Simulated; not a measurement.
# The molybdenum atom (septet): the correlation ladder, def2-TZVPD

How much of the correlation energy of the molybdenum atom (septet) does each wave-function method recover here?

Program: an electronic-structure code, Gaussian basis. Level of theory: def2-TZVPD, core rule «outside noble gas», up to 4 orbitals frozen. These are calculated values, not measurements.

The runs, in order: UHF; CCSD(T) on ROHF; CCSD(T) on UHF; CISD; CCSDT(Q) on ROHF; CCSDT(Q) on UHF; CASSCF and MRCISD+Q, 6 electrons in 6 orbitals; CASSCF and MRCISD+Q(relaxed), 6 electrons in 6 orbitals; CASSCF and NEVPT4(SD), 6 electrons in 6 orbitals; CASSCF and NEVPT2, 6 electrons in 6 orbitals; Full CI.

1 further run of the same task is left out (it didn't finish).

## (1) The atom

A free atom, in its lowest state of this spin that the program finds. No spin-orbit coupling is included. Elements past krypton take def2 core potentials.

1 atom, charge 0, spin multiplicity 7.

In the tables R marks a restricted open-shell determinant and U an unrestricted one; 'valence' is the active space of 6 electrons in 6 orbitals; energies count from the table's Hartree-Fock row.

## (2) UHF

in.yaml

```yaml
crystal:
  periodic: [false, false, false]
  atoms:
    - {symbol: Mo, position_ang: [0.000000, 0.000000, 0.000000]}
basis:
  gaussian: {orbitals: def2-TZVPD}
magnetization: {spin_polarized: true, initial_magnetization: 6}
hamiltonian: {xc: hf}
output: {orbitals: {seedname: orbitals}}
```

Command:

```sh
$ dft run in.yaml --threads 1 --pin off --events-out ev --progress --plain --max-ram 2393MiB
```

What it wrote:

```text
Functional definition: HF
  name "HF"
  cite "Fock, Z. Phys. 61, 126 (1930) doi:10.1007/BF01340294"
  parent pbe
  exchange = exact_x
  correlation = 0
241 factors; integrals over basis functions are off by at most 2.5e-4 eV
mean field evaluation 1: about -1837.9014 eV, gradient 1.3e1 eV
mean field evaluation 2: about -1837.9030 eV, gradient 1.3e1 eV
mean field evaluation 4: about -1838.5732 eV, gradient 5.2e-1 eV
mean field evaluation 8: about -1838.5813 eV, gradient 9.9e-4 eV
mean field -1838.58129618 eV, -67.5666163994 hartree, gradient 2.4e-5 eV, S^2 12.002774; 0 other end points of the search recorded, 0 dependent functions left out
reference -1838.58129618 eV, -67.5666163994 hartree; 10, 4 occupied and 30, 36 virtual orbitals, 241 factors
Total energy: -1838.58129618 eV, -67.5666163994 hartree
```

Run time: 0.12 s. Hardware: 1 thread of Intel Xeon 6975P-C, shared host.

From the report: ⟨S²⟩ of the determinant 12.003 (pure septet: 12.00).

## (3) CCSD(T) on ROHF

in.yaml

```yaml
crystal:
  periodic: [false, false, false]
  atoms:
    - {symbol: Mo, position_ang: [0.000000, 0.000000, 0.000000]}
basis:
  gaussian: {orbitals: def2-TZVPD}
magnetization: {spin_polarized: false, initial_magnetization: 6}
correlation: {method: ccsd_t, electrons: outside_noble_gas}
```

Launched as before.

What it wrote (excerpt; [...] marks lines left out):

```text
Functional definition: HF
  name "HF"
  cite "Fock, Z. Phys. 61, 126 (1930) doi:10.1007/BF01340294"
  parent pbe
[...]
241 factors; integrals over basis functions are off by at most 2.5e-4 eV
[...]
mean field -1838.50965092 eV, -67.5639834846 hartree, gradient 8.3e-6 eV, S^2 12.000000; 1 other end points of the search recorded, 0 dependent functions left out
determinant -1838.50965092 eV, -67.5639834846 hartree, with singles and doubles -1840.34889614 eV, -67.6315744998 hartree
determinant -1835.60287783 eV, -67.4571615440 hartree, with singles and doubles -1837.16731278 eV, -67.5146534681 hartree
4 core orbitals not correlated: weight in the atoms' cores, before any rotation towards them, 1.000 or more for the frozen orbitals, at most 0.000 for the correlated occupied ones
reference -1838.50965092 eV, -67.5639834846 hartree; 6, 0 occupied and 30, 36 virtual orbitals, 241 factors
second order -1.63269586 eV of doubles, -0.00000138 eV of singles
cycle   1  -1.83661327 eV  change   -4.2e-2 eV  update   7.1e-3
[...]
cycle   6  -1.83750755 eV  change    1.5e-6 eV  update   5.0e-6
perturbative correction -0.02171973 eV, -0.0007981854 hartree
Total energy: -1840.36887820 eV, -67.6323088270 hartree
```

Wall time 0.39 s (1 thread of Intel Xeon 6975P-C, shared host).

From the report: correlation -1.8592 eV; T1 0.007; largest double amplitude 0.03.

## (4) CCSD(T) on UHF

in.yaml

```yaml
crystal:
  periodic: [false, false, false]
  atoms:
    - {symbol: Mo, position_ang: [0.000000, 0.000000, 0.000000]}
basis:
  gaussian: {orbitals: def2-TZVPD}
magnetization: {spin_polarized: true, initial_magnetization: 6}
correlation: {method: ccsd_t, electrons: outside_noble_gas}
```

Launched as before.

What it wrote (excerpt; [...] marks lines left out):

```text
Functional definition: HF
  name "HF"
  cite "Fock, Z. Phys. 61, 126 (1930) doi:10.1007/BF01340294"
  parent pbe
[...]
241 factors; integrals over basis functions are off by at most 2.5e-4 eV
[...]
mean field -1838.58129618 eV, -67.5666163994 hartree, gradient 8.4e-6 eV, S^2 12.002774; 1 other end points of the search recorded, 0 dependent functions left out
determinant -1838.58129618 eV, -67.5666163994 hartree, with singles and doubles -1840.41466102 eV, -67.6339913145 hartree
determinant -1835.68003114 eV, -67.4599968756 hartree, with singles and doubles -1837.19717875 eV, -67.5157510220 hartree
4 core orbitals not correlated: weight in the atoms' cores, before any rotation towards them, 1.000 or more for the frozen orbitals, at most 0.000 for the correlated occupied ones
reference -1838.58129618 eV, -67.5666163994 hartree; 6, 0 occupied and 30, 36 virtual orbitals, 241 factors
second order -1.62769906 eV of doubles, -0.00000000 eV of singles
cycle   1  -1.83076021 eV  change   -4.2e-2 eV  update   7.2e-3
[...]
cycle   6  -1.83167911 eV  change    1.4e-6 eV  update   5.0e-6
perturbative correction -0.02140973 eV, -0.0007867929 hartree
Total energy: -1840.43438501 eV, -67.6347161579 hartree
```

Wall time 0.42 s (1 thread of Intel Xeon 6975P-C, shared host).

From the report: ⟨S²⟩ of the determinant 12.003 (pure septet: 12.00); correlation -1.8531 eV; T1 0.007; largest double amplitude 0.03.

## (5) CISD

in.yaml

```yaml
crystal:
  periodic: [false, false, false]
  atoms:
    - {symbol: Mo, position_ang: [0.000000, 0.000000, 0.000000]}
basis:
  gaussian: {orbitals: def2-TZVPD}
magnetization: {spin_polarized: false, initial_magnetization: 6}
correlation: {active_space: {ras: {orbitals: [0, 6, 30], electrons: 6, max_holes: 2, max_particles: 2}, fixed_orbitals: true}}
```

Launched as before.

What it wrote:

```text
Functional definition: HF
  name "HF"
  cite "Fock, Z. Phys. 61, 126 (1930) doi:10.1007/BF01340294"
  parent pbe
  exchange = exact_x
  correlation = 0
241 factors; integrals over basis functions are off by at most 2.5e-4 eV
mean field evaluation 1: about -1838.2615 eV, gradient 1.0e1 eV
mean field evaluation 2: about -1838.2615 eV, gradient 1.0e1 eV
mean field evaluation 4: about -1838.5076 eV, gradient 9.1e-1 eV
mean field evaluation 8: about -1838.5097 eV, gradient 1.1e-3 eV
mean field -1838.50965092 eV, -67.5639834846 hartree, gradient 8.3e-6 eV, S^2 12.000000; 0 other end points of the search recorded, 0 dependent functions left out
reference -1838.50965092 eV, -67.5639834846 hartree; 10, 4 occupied and 30, 36 virtual orbitals, 241 factors
state -1840.31464600 eV, -67.6303158305 hartree
Total energy: -1840.31464600 eV, -67.6303158305 hartree
```

Wall time 0.57 s (1 thread of Intel Xeon 6975P-C, shared host).

From the report: 814 determinants.

## (6) CCSDT(Q) on ROHF

in.yaml

```yaml
crystal:
  periodic: [false, false, false]
  atoms:
    - {symbol: Mo, position_ang: [0.000000, 0.000000, 0.000000]}
basis:
  gaussian: {orbitals: def2-TZVPD}
magnetization: {spin_polarized: false, initial_magnetization: 6}
correlation: {method: ccsdt_q, electrons: outside_noble_gas}
```

Same command.

What it wrote (excerpt; [...] marks lines left out):

```text
Functional definition: HF
  name "HF"
  cite "Fock, Z. Phys. 61, 126 (1930) doi:10.1007/BF01340294"
  parent pbe
[...]
353 factors; integrals over basis functions are off by at most 2.2e-8 eV
[...]
mean field -1838.50965018 eV, -67.5639834575 hartree, gradient 8.3e-6 eV, S^2 12.000000; 1 other end points of the search recorded, 0 dependent functions left out
determinant -1838.50965018 eV, -67.5639834575 hartree, with singles and doubles -1840.34888735 eV, -67.6315741770 hartree
determinant -1835.60287945 eV, -67.4571616034 hartree, with singles and doubles -1837.16961417 eV, -67.5147380424 hartree
4 core orbitals not correlated: weight in the atoms' cores, before any rotation towards them, 1.000 or more for the frozen orbitals, at most 0.000 for the correlated occupied ones
reference -1838.50965018 eV, -67.5639834575 hartree; 6, 0 occupied and 30, 36 virtual orbitals, 353 factors
second order -1.63269100 eV of doubles, -0.00000138 eV of singles
cycle   1  -1.80568555 eV  change   -1.7e-1 eV  update   2.8e-2
[...]
cycle  10  -1.86381915 eV  change   -3.6e-7 eV  update   1.6e-7
perturbative correction -0.00108528 eV, -0.0000398834 hartree
Total energy: -1840.37455461 eV, -67.6325174314 hartree
```

It took 1.6 s on 1 thread of Intel Xeon 6975P-C, shared host.

From the report: correlation -1.8649 eV; T1 0.007; largest double amplitude 0.03.

## (7) CCSDT(Q) on UHF

in.yaml

```yaml
crystal:
  periodic: [false, false, false]
  atoms:
    - {symbol: Mo, position_ang: [0.000000, 0.000000, 0.000000]}
basis:
  gaussian: {orbitals: def2-TZVPD}
magnetization: {spin_polarized: true, initial_magnetization: 6}
correlation: {method: ccsdt_q, electrons: outside_noble_gas}
```

Same command.

What it wrote (excerpt; [...] marks lines left out):

```text
Functional definition: HF
  name "HF"
  cite "Fock, Z. Phys. 61, 126 (1930) doi:10.1007/BF01340294"
  parent pbe
[...]
353 factors; integrals over basis functions are off by at most 2.2e-8 eV
[...]
mean field -1838.58129591 eV, -67.5666163895 hartree, gradient 9.2e-6 eV, S^2 12.002774; 1 other end points of the search recorded, 0 dependent functions left out
determinant -1838.58129591 eV, -67.5666163895 hartree, with singles and doubles -1840.41465261 eV, -67.6339910056 hartree
determinant -1835.68003300 eV, -67.4599969441 hartree, with singles and doubles -1837.19718802 eV, -67.5157513629 hartree
4 core orbitals not correlated: weight in the atoms' cores, before any rotation towards them, 1.000 or more for the frozen orbitals, at most 0.000 for the correlated occupied ones
reference -1838.58129591 eV, -67.5666163895 hartree; 6, 0 occupied and 30, 36 virtual orbitals, 353 factors
second order -1.62769412 eV of doubles, -0.00000000 eV of singles
cycle   1  -1.79996858 eV  change   -1.7e-1 eV  update   2.8e-2
[...]
cycle  10  -1.85758232 eV  change   -3.8e-7 eV  update   1.6e-7
perturbative correction -0.00106470 eV, -0.0000391268 hartree
Total energy: -1840.43994293 eV, -67.6349204076 hartree
```

Run time: 1.5 s. Hardware: 1 thread of Intel Xeon 6975P-C, shared host.

From the report: ⟨S²⟩ of the determinant 12.003 (pure septet: 12.00); correlation -1.8586 eV; T1 0.007; largest double amplitude 0.03.

## (8) CASSCF and MRCISD+Q, 6 electrons in 6 orbitals

in.yaml

```yaml
crystal:
  periodic: [false, false, false]
  atoms:
    - {symbol: Mo, position_ang: [0.000000, 0.000000, 0.000000]}
basis:
  gaussian: {orbitals: def2-TZVPD}
magnetization: {spin_polarized: false, initial_magnetization: 6}
correlation: {method: fic_mrcisd_q, electrons: outside_noble_gas, active_space: {window: {electrons: 6, orbitals: 6}, shells: [{species: Mo, l: s, shell: 5}, {species: Mo, l: d, shell: 4}]}}
```

Launched as before.

What it wrote (excerpt; [...] marks lines left out):

```text
Functional definition: HF
  name "HF"
  cite "Fock, Z. Phys. 61, 126 (1930) doi:10.1007/BF01340294"
  parent pbe
[...]
353 factors; integrals over basis functions are off by at most 2.2e-8 eV
[...]
mean field -1838.50965018 eV, -67.5639834575 hartree, gradient 8.3e-6 eV, S^2 12.000000; 0 other end points of the search recorded, 0 dependent functions left out
reference -1838.50965018 eV, -67.5639834575 hartree; 10, 4 occupied and 30, 36 virtual orbitals, 353 factors
state -1838.50965018 eV, -67.5639834575 hartree
contracted CI cycle   1: correlation 0.00000000 eV, 0.0000000000 hartree, residual 1.18e1 eV
contracted CI cycle   2: correlation -1.78050143 eV, -0.0654322206 hartree, residual 8.75e-1 eV
contracted CI cycle   3: correlation -1.80152936 eV, -0.0662049830 hartree, residual 3.23e-1 eV
contracted CI cycle   4: correlation -1.80466804 eV, -0.0663203272 hartree, residual 9.70e-2 eV
contracted CI cycle   5: correlation -1.80497470 eV, -0.0663315968 hartree, residual 3.21e-2 eV
contracted CI cycle   6: correlation -1.80498736 eV, -0.0663320620 hartree, residual 8.16e-3 eV
contracted CI cycle   7: correlation -1.80498779 eV, -0.0663320779 hartree, residual 1.98e-3 eV
contracted CI cycle   8: correlation -1.80498781 eV, -0.0663320785 hartree, residual 3.79e-4 eV
state -1838.50965018 eV, -67.5639834575 hartree; corrected -1840.36717017 eV, -67.6322460581 hartree
Total energy: -1840.36717017 eV, -67.6322460581 hartree
Checks for a lower state left out: starts, orbital_swaps
```

Run time: 0.45 s. Hardware: 1 thread of Intel Xeon 6975P-C, shared host.

From the report: 1 determinant; active occupations 1.00, 1.00, 1.00, 1.00, 1.00, 1.00.

(Part 1 of 2 ends here.)
